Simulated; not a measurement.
# BeGaH (singlet): correlated methods under varied settings at angle Ga1–Be2–H3 = 73.1°, part 2 of 2

Gaussian basis; the settings change from run to run.

### Step 5. BCCD(T) on UHF/cc-pVDZ

Contents of in.yaml:

```yaml
crystal:
  periodic: [false, false, false]
  atoms:
    - {symbol: Ga, position_ang: [0.240936, 0.000000, 0.199074]}
    - {symbol: Be, position_ang: [-1.786357, 0.000000, -1.303784]}
    - {symbol: H, position_ang: [-0.694324, 0.000000, -2.113321]}
basis:
  gaussian: {orbitals: cc-pVDZ}
magnetization: {spin_polarized: true, initial_magnetization: 0}
correlation: {method: bccd_t, electrons: valence, diis_vectors: 2}
accuracy: high
output: {forces: true}
```

Run with:

```
$ dft run in.yaml --threads 1 --pin off --events-out ev --progress --plain --max-ram 2393MiB
```

Output:

```text
Functional definition: HF
  name "HF"
  cite "Fock, Z. Phys. 61, 126 (1930) doi:10.1007/BF01340294"
  parent pbe
  exchange = exact_x
  correlation = 0
949 factors; integrals over basis functions are off by at most 4.4e-9 eV
mean field evaluation 1: about -52743.7598 eV, gradient 6.4e0 eV
mean field evaluation 2: about -52743.8174 eV, gradient 6.5e0 eV
mean field evaluation 4: about -52744.7277 eV, gradient 1.1e0 eV
mean field evaluation 8: about -52744.7926 eV, gradient 2.7e-1 eV
mean field evaluation 16: about -52744.8001 eV, gradient 3.8e-8 eV
mean field evaluation 32: about -52745.3334 eV, gradient 2.4e-8 eV
mean field evaluation 64: about -52744.8001 eV, gradient 2.8e-5 eV
mean field evaluation 96: about -52745.3333 eV, gradient 2.3e-2 eV
mean field evaluation 128: about -52745.3334 eV, gradient 1.5e-8 eV
mean field evaluation 160: about -52745.1061 eV, gradient 1.6e0 eV
mean field evaluation 192: about -52744.7444 eV, gradient 1.8e0 eV
mean field evaluation 224: about -52744.4820 eV, gradient 2.8e0 eV
mean field evaluation 256: about -52744.8093 eV, gradient 5.3e-2 eV
mean field evaluation 288: about -52741.9562 eV, gradient 4.5e0 eV
mean field evaluation 320: about -52744.7789 eV, gradient 5.6e-1 eV
mean field evaluation 352: about -52744.0338 eV, gradient 3.2e-1 eV
mean field evaluation 384: about -52744.0796 eV, gradient 3.4e-1 eV
mean field evaluation 416: about -52744.0728 eV, gradient 1.9e-1 eV
mean field evaluation 448: about -52742.3273 eV, gradient 4.7e0 eV
mean field evaluation 480: about -52744.0539 eV, gradient 1.2e-1 eV
mean field evaluation 512: about -52744.0763 eV, gradient 2.1e-1 eV
mean field evaluation 544: about -52742.6666 eV, gradient 3.0e0 eV
mean field evaluation 576: about -52741.7344 eV, gradient 6.0e-3 eV
mean field evaluation 608: about -52744.8095 eV, gradient 4.4e-2 eV
mean field evaluation 640: about -52745.3334 eV, gradient 1.7e-3 eV
mean field evaluation 672: about -52742.8164 eV, gradient 3.1e-4 eV
mean field evaluation 704: about -52741.7271 eV, gradient 4.6e-1 eV
mean field evaluation 736: about -52744.8096 eV, gradient 3.7e-2 eV
mean field evaluation 768: about -52744.1785 eV, gradient 2.2e-3 eV
mean field evaluation 800: about -52744.0153 eV, gradient 4.5e-1 eV
mean field evaluation 832: about -52738.6517 eV, gradient 8.8e0 eV
mean field -52745.33335586 eV, -1938.3552487567 hartree, gradient 2.5e-8 eV, S^2 0.796962; 18 other end points of the search recorded, 0 dependent functions left out
determinant -52745.33335586 eV, -1938.3552487567 hartree, with singles and doubles -52748.51811329 eV, -1938.4722864337 hartree
determinant -52744.80981110 eV, -1938.3360088416 hartree, with singles and doubles -52747.91176298 eV, -1938.4500034709 hartree
determinant -52744.17848633 eV, -1938.3128080844 hartree, with singles and doubles -52747.64828464 eV, -1938.4403208202 hartree
determinant -52742.81638187 eV, -1938.2627516686 hartree, with singles and doubles -52746.08362519 eV, -1938.3828206461 hartree
determinant -52741.88384680 eV, -1938.2284816371 hartree, with singles and doubles -52745.61172487 eV, -1938.3654786293 hartree
9 core orbitals not correlated, not the lowest: weight in the atoms' cores, before any rotation towards them, 1.000 or more for the frozen orbitals, at most 0.000 for the correlated occupied ones
reference -52745.33335586 eV, -1938.3552487567 hartree; 9, 9 occupied and 28, 28 virtual orbitals, 949 factors
second order -2.34518944 eV of doubles, -0.00000000 eV of singles
cycle   1  -3.21235590 eV  change   -2.8e-2 eV  update   2.8e-2
cycle   2  -3.20408014 eV  change    8.3e-3 eV  update   1.7e-2
cycle   3  -3.20639107 eV  change   -2.3e-3 eV  update   1.5e-2
cycle   4  -3.23992540 eV  change   -3.4e-2 eV  update   1.3e-2
cycle   5  -3.26357098 eV  change   -2.4e-2 eV  update   1.1e-2
cycle   6  -3.24392337 eV  change    2.0e-2 eV  update   1.2e-2
cycle   7  -3.25610426 eV  change   -1.2e-2 eV  update   1.0e-2
cycle   8  -3.25613348 eV  change   -2.9e-5 eV  update   9.1e-3
cycle   9  -3.27271783 eV  change   -1.7e-2 eV  update   8.0e-3
cycle  10  -3.27816397 eV  change   -5.4e-3 eV  update   7.7e-3
cycle  11  -3.27020765 eV  change    8.0e-3 eV  update   7.0e-3
cycle  12  -3.27208241 eV  change   -1.9e-3 eV  update   4.1e-3
cycle  13  -3.27920936 eV  change   -7.1e-3 eV  update   3.4e-3
cycle  14  -3.26977163 eV  change    9.4e-3 eV  update   3.4e-3
cycle  15  -3.26583219 eV  change    3.9e-3 eV  update   2.7e-3
cycle  16  -3.26437642 eV  change    1.5e-3 eV  update   1.9e-3
cycle  17  -3.26423891 eV  change    1.4e-4 eV  update   1.4e-3
cycle  18  -3.26436452 eV  change   -1.3e-4 eV  update   1.0e-3
cycle  19  -3.26457003 eV  change   -2.1e-4 eV  update   7.9e-4
cycle  20  -3.26470797 eV  change   -1.4e-4 eV  update   5.9e-4
cycle  21  -3.26483658 eV  change   -1.3e-4 eV  update   4.6e-4
cycle  22  -3.26488082 eV  change   -4.4e-5 eV  update   3.9e-4
cycle  23  -3.26485692 eV  change    2.4e-5 eV  update   3.4e-4
cycle  24  -3.26475737 eV  change    1.0e-4 eV  update   3.1e-4
cycle  25  -3.26464160 eV  change    1.2e-4 eV  update   2.6e-4
cycle  26  -3.26452001 eV  change    1.2e-4 eV  update   2.1e-4
cycle  27  -3.26440921 eV  change    1.1e-4 eV  update   1.7e-4
cycle  28  -3.26431940 eV  change    9.0e-5 eV  update   1.4e-4
cycle  29  -3.26426457 eV  change    5.5e-5 eV  update   1.1e-4
cycle  30  -3.26423455 eV  change    3.0e-5 eV  update   8.1e-5
cycle  31  -3.26421715 eV  change    1.7e-5 eV  update   6.4e-5
cycle  32  -3.26420974 eV  change    7.4e-6 eV  update   5.2e-5
cycle  33  -3.26420778 eV  change    2.0e-6 eV  update   4.3e-5
cycle  34  -3.26420599 eV  change    1.8e-6 eV  update   3.3e-5
cycle  35  -3.26420418 eV  change    1.8e-6 eV  update   2.5e-5
cycle  36  -3.26420031 eV  change    3.9e-6 eV  update   2.1e-5
cycle  37  -3.26419683 eV  change    3.5e-6 eV  update   1.8e-5
cycle  38  -3.26419159 eV  change    5.2e-6 eV  update   1.5e-5
cycle  39  -3.26418842 eV  change    3.2e-6 eV  update   1.3e-5
cycle  40  -3.26418670 eV  change    1.7e-6 eV  update   1.2e-5
cycle  41  -3.26418476 eV  change    1.9e-6 eV  update   1.2e-5
cycle  42  -3.26418236 eV  change    2.4e-6 eV  update   1.2e-5
cycle  43  -3.26418418 eV  change   -1.8e-6 eV  update   1.1e-5
cycle  44  -3.26418531 eV  change   -1.1e-6 eV  update   1.1e-5
cycle  45  -3.26419582 eV  change   -1.1e-5 eV  update   1.1e-5
cycle  46  -3.26419753 eV  change   -1.7e-6 eV  update   8.1e-6
cycle  47  -3.26420421 eV  change   -6.7e-6 eV  update   7.7e-6
cycle  48  -3.26420697 eV  change   -2.8e-6 eV  update   4.5e-6
cycle  49  -3.26420811 eV  change   -1.1e-6 eV  update   3.0e-6
cycle  50  -3.26420934 eV  change   -1.2e-6 eV  update   2.3e-6
cycle  51  -3.26421009 eV  change   -7.4e-7 eV  update   1.7e-6
cycle  52  -3.26421042 eV  change   -3.3e-7 eV  update   1.3e-6
cycle  53  -3.26421067 eV  change   -2.5e-7 eV  update   1.0e-6
cycle  54  -3.26421085 eV  change   -1.8e-7 eV  update   8.2e-7
cycle  55  -3.26421091 eV  change   -5.7e-8 eV  update   7.5e-7
cycle  56  -3.26421098 eV  change   -7.0e-8 eV  update   7.2e-7
cycle  57  -3.26421101 eV  change   -2.7e-8 eV  update   6.6e-7
cycle  58  -3.26421099 eV  change    1.2e-8 eV  update   6.3e-7
cycle  59  -3.26421096 eV  change    3.0e-8 eV  update   6.1e-7
cycle  60  -3.26421089 eV  change    7.4e-8 eV  update   6.0e-7
cycle  61  -3.26421074 eV  change    1.5e-7 eV  update   5.8e-7
cycle  62  -3.26421050 eV  change    2.4e-7 eV  update   5.4e-7
cycle  63  -3.26421013 eV  change    3.7e-7 eV  update   4.8e-7
cycle  64  -3.26420992 eV  change    2.1e-7 eV  update   4.1e-7
cycle  65  -3.26420965 eV  change    2.7e-7 eV  update   3.6e-7
cycle  66  -3.26420945 eV  change    2.1e-7 eV  update   2.6e-7
cycle  67  -3.26420934 eV  change    1.0e-7 eV  update   1.8e-7
cycle  68  -3.26420932 eV  change    2.1e-8 eV  update   1.5e-7
cycle  69  -3.26420932 eV  change    4.8e-9 eV  update   1.4e-7
cycle  70  -3.26420932 eV  change   -3.5e-9 eV  update   1.2e-7
cycle  71  -3.26420932 eV  change   -2.8e-9 eV  update   1.1e-7
cycle  72  -3.26420933 eV  change   -3.4e-9 eV  update   1.1e-7
cycle  73  -3.26420933 eV  change   -5.9e-9 eV  update   1.1e-7
cycle  74  -3.26420934 eV  change   -9.8e-9 eV  update   1.0e-7
cycle  75  -3.26420936 eV  change   -1.3e-8 eV  update   1.0e-7
cycle  76  -3.26420938 eV  change   -2.2e-8 eV  update   9.7e-8
cycle  77  -3.26420940 eV  change   -1.9e-8 eV  update   9.2e-8
cycle  78  -3.26420944 eV  change   -4.1e-8 eV  update   8.7e-8
cycle  79  -3.26420950 eV  change   -5.9e-8 eV  update   7.4e-8
cycle  80  -3.26420955 eV  change   -5.1e-8 eV  update   5.6e-8
cycle  81  -3.26420957 eV  change   -2.0e-8 eV  update   4.4e-8
cycle  82  -3.26420959 eV  change   -2.1e-8 eV  update   3.9e-8
cycle  83  -3.26420960 eV  change   -1.4e-8 eV  update   3.0e-8
cycle  84  -3.26420961 eV  change   -5.3e-9 eV  update   2.3e-8
cycle  85  -3.26420961 eV  change   -1.4e-9 eV  update   2.2e-8
cycle  86  -3.26420961 eV  change  -4.6e-11 eV  update   2.1e-8
cycle  87  -3.26420961 eV  change   9.3e-10 eV  update   2.0e-8
cycle  88  -3.26420961 eV  change   9.9e-10 eV  update   1.9e-8
cycle  89  -3.26420961 eV  change    1.2e-9 eV  update   1.9e-8
cycle  90  -3.26420960 eV  change    1.5e-9 eV  update   1.8e-8
cycle  91  -3.26420960 eV  change    3.8e-9 eV  update   1.8e-8
cycle  92  -3.26420959 eV  change    6.4e-9 eV  update   1.7e-8
cycle  93  -3.26420959 eV  change    9.5e-9 eV  update   1.5e-8
cycle  94  -3.26420958 eV  change    5.8e-9 eV  update   1.4e-8
cycle  95  -3.26420957 eV  change    8.8e-9 eV  update   1.2e-8
cycle  96  -3.26420956 eV  change    8.0e-9 eV  update   9.5e-9
cycle  97  -3.26420956 eV  change    4.4e-9 eV  update   6.5e-9
cycle  98  -3.26420956 eV  change    1.1e-9 eV  update   5.4e-9
cycle  99  -3.26420956 eV  change   4.2e-10 eV  update   4.9e-9
cycle 100  -3.26420956 eV  change  -2.0e-11 eV  update   4.2e-9
cycle 101  -3.26420956 eV  change  -6.4e-11 eV  update   3.7e-9
cycle 102  -3.26420956 eV  change  -1.3e-10 eV  update   3.6e-9
cycle 103  -3.26420956 eV  change  -2.4e-10 eV  update   3.5e-9
cycle 104  -3.26420956 eV  change  -4.3e-10 eV  update   3.4e-9
cycle 105  -3.26420956 eV  change  -4.6e-10 eV  update   3.3e-9
cycle 106  -3.26420956 eV  change  -6.8e-10 eV  update   3.2e-9
cycle 107  -3.26420956 eV  change  -5.5e-10 eV  update   3.1e-9
cycle 108  -3.26420956 eV  change   -1.2e-9 eV  update   3.0e-9
cycle 109  -3.26420956 eV  change   -1.8e-9 eV  update   2.7e-9
cycle 110  -3.26420956 eV  change   -2.0e-9 eV  update   2.1e-9
cycle 111  -3.26420956 eV  change  -7.7e-10 eV  update   1.7e-9
cycle 112  -3.26420957 eV  change  -7.1e-10 eV  update   1.5e-9
perturbative correction -0.18014230 eV, -0.0066201076 hartree
the calculation of the forces begins
Total energy: -52748.77770773 eV, -1938.4818263532 hartree
Atom 0 at     0.240936     0.000000     0.199074 Å, force    -0.598524     0.000000    -0.339873 eV/Å
Atom 1 at    -1.786357     0.000000    -1.303784 Å, force    -0.007399    -0.000000     0.981787 eV/Å
Atom 2 at    -0.694324     0.000000    -2.113321 Å, force     0.605923     0.000000    -0.641914 eV/Å
Dipole moment:     0.246252    -0.000000     0.099660 e Å
```

Wall time 33 s (1 thread of INTEL XEON PLATINUM 8581C at 2.10GHz, shared host).

From the report: ⟨S²⟩ of the determinant 0.797 (pure singlet: 0.00); correlation -3.4444 eV; largest double amplitude 0.20. 

### Step 6. The runs in one table

```csv
level,correlated,functions,energy (eV),time
BCCD(T) on UHF/6-31G,valence,40,-52743.3065,8.5 s
CCSD(T) on RHF/6-31G (beside a point charge),outside noble gas,40,-52739.1153,0.69 s
BCCD on UHF/def2-mTZVP,valence,50,-52751.8518,18 s
BCCD(T) on UHF/cc-pVDZ,valence,46,-52748.7777,33 s
```

### Step 7. Summary of results

What follows sums up all 2 parts.

| quantity | value |
| --- | --- |
| runs | 4 |
| quickest | CCSD(T) on RHF/6-31G (beside a point charge), 0.69 s |
| slowest | BCCD(T) on UHF/cc-pVDZ, 33 s |

What this shows: Total energies in different bases, with other cores or another treatment of relativity can't be set against each other. «valence» and «outside noble gas» are the program's key words; the logs give how many orbitals each freezes, and for Ga to Kr the 3d shell needn't follow the word's plain sense. BCCD(T) on UHF/cc-pVDZ took 48 times as long as CCSD(T) on RHF/6-31G (beside a point charge); the jobs differ in more than the method.

Hardware for the timed runs behind this: one thread of Intel Xeon Platinum 8581C. The machines were shared, and the program was a development build.
